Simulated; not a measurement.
A first try at a formation energy from the elements of CaMg and its elements, using the Python package of the program (0.2.0).

The script, `formation_camg.py`:
```python
"""Formation energy of CaMg from the elements, after relaxing cells and atoms."""

from collections import Counter
import warnings

import dft as az
import numpy as np

PHASES = {
    "CaMg": (
        [[5.662578, 0.0, 0.0], [0.0, 3.889713, 0.0], [0.0, 0.0, 5.684203]],
        [
            ("Ca", [0.75, 0.5, 0.74543]),
            ("Ca", [0.25, 0.5, 0.25457]),
            ("Mg", [0.75, 0.0, 0.242288]),
            ("Mg", [0.25, 0.0, 0.757712]),
        ],
    ),
    "Ca": (
        [[0.0, 2.7942, 2.7942], [2.7942, 0.0, 2.7942], [2.7942, 2.7942, 0.0]],
        [
            ("Ca", [0.0, 0.0, 0.0]),
        ],
    ),
    "Mg": (
        [[3.2093, 0.0, 0.0], [-1.60465, 2.779335, 0.0], [0.0, 0.0, 5.2103]],
        [
            ("Mg", [1 / 3, 2 / 3, 0.25]),
            ("Mg", [2 / 3, 1 / 3, 0.75]),
        ],
    ),
}


def build(vectors, sites):
    crystal = az.Crystal(lattice=az.Lattice.of(vectors))
    for symbol, position in sites:
        crystal = crystal.atom(symbol, position)
    return crystal


def solve(name, crystal):
    calc = (
        crystal.calculation()
        .functional("pbesol")
        .basis(420)
        .kpoints(spacing=0.27)
        .occupations("cold", width=0.1)
        .stress()
    )
    calc = calc.relax(force_tolerance=0.02, max_steps=30, cell=True)
    return calc.run()


def counts(outcome):
    return Counter(site.symbol for site in outcome.lattice.sites)

def formation_energy(outcome, mu):
    n = counts(outcome)
    return (outcome.report["energy_sigma0_ev"] - sum(k * mu[element] for element, k in n.items())) / sum(n.values())


def volume_per_atom(outcome):
    return abs(np.linalg.det(outcome.lattice.cell_ang)) / len(outcome.lattice.sites)


def main() -> None:
    warnings.simplefilter("ignore", az.DeckWarning)

    phases = {name: build(*cell) for name, cell in PHASES.items()}

    done = {}
    for name, crystal in phases.items():
        done[name] = solve(name, crystal)
        print(f"{name}: {done[name].report['energy_sigma0_ev']:.4f} eV, {len(done[name].lattice.sites)} atoms")

    # energy of one atom in its reference phase
    references = {"Ca": "Ca", "Mg": "Mg"}
    mu = {element: done[name].report()["energy_sigma0_ev"] / len(done[name].lattice.sites) for element, name in references.items()}

    target = done["CaMg"]
    heat = formation_energy(target, mu)
    rows = [(name, len(o.lattice.sites), volume_per_atom(o), formation_energy(o, mu)) for name, o in done.items()]
    print("     phase       atoms  V (A^3/atom)  E_form (eV/atom)")
    for row in rows:
        print(f"{str(row[0]):>10}  {row[1]:10d}  {row[2]:12.3f}  {row[3]:16.4f}")


if __name__ == "__main__":
    main()
```

```console
$ python formation_camg.py
CaMg: -7411.9251 eV, 4 atoms
Ca: -1793.7315 eV, 1 atoms
Mg: -3824.0971 eV, 2 atoms
Traceback (most recent call last):
  File "formation_camg.py", line 90, in <module>
    main()
    ~~~~^^
  File "formation_camg.py", line 79, in main
    mu = {element: done[name].report()["energy_sigma0_ev"] / len(done[name].lattice.sites) for element, name in references.items()}
                   ~~~~~~~~~~~~~~~~~^^
TypeError: 'dict' object is not callable
```

Find the fault and give the corrected script.

The fault: report is a dict, not a method. Mended:

```diff
--- before
+++ after
@@ -78,3 +78,3 @@
     references = {"Ca": "Ca", "Mg": "Mg"}
-    mu = {element: done[name].report()["energy_sigma0_ev"] / len(done[name].lattice.sites) for element, name in references.items()}
+    mu = {element: done[name].report["energy_sigma0_ev"] / len(done[name].lattice.sites) for element, name in references.items()}
```

The mended script runs so:

`python formation_camg.py` gives:
```text
CaMg: -7411.9251 eV, 4 atoms
Ca: -1793.7315 eV, 1 atoms
Mg: -3824.0971 eV, 2 atoms
     phase       atoms  V (A^3/atom)  E_form (eV/atom)
      CaMg           4        30.235           -0.0913
        Ca           1        40.452            0.0000
        Mg           2        22.447            0.0000
```

Reading the output:
- Absolute energies stand on the zero of these potentials, so only differences at equal settings mean something.
- For the metals among these phases the mesh is modest: differences between phases can be off by up to 40 meV an atom.
- The cells come from databases of deposited and of computed structures, and not all need be stable phases.
- The compound is the structure given, not necessarily its lowest; energies are at zero temperature, with no correction for gases. A semilocal functional's error on such energies is often 0.05 to 0.1 eV an atom, and 0.1 to 0.3 eV against gases such as O2 or F2.
- It ran for 27 s on 1 thread of Arm Neoverse V2, on a shared host, peak memory 0.46 GiB.

(Lines on the test bed's own set-up are left out of the output.)
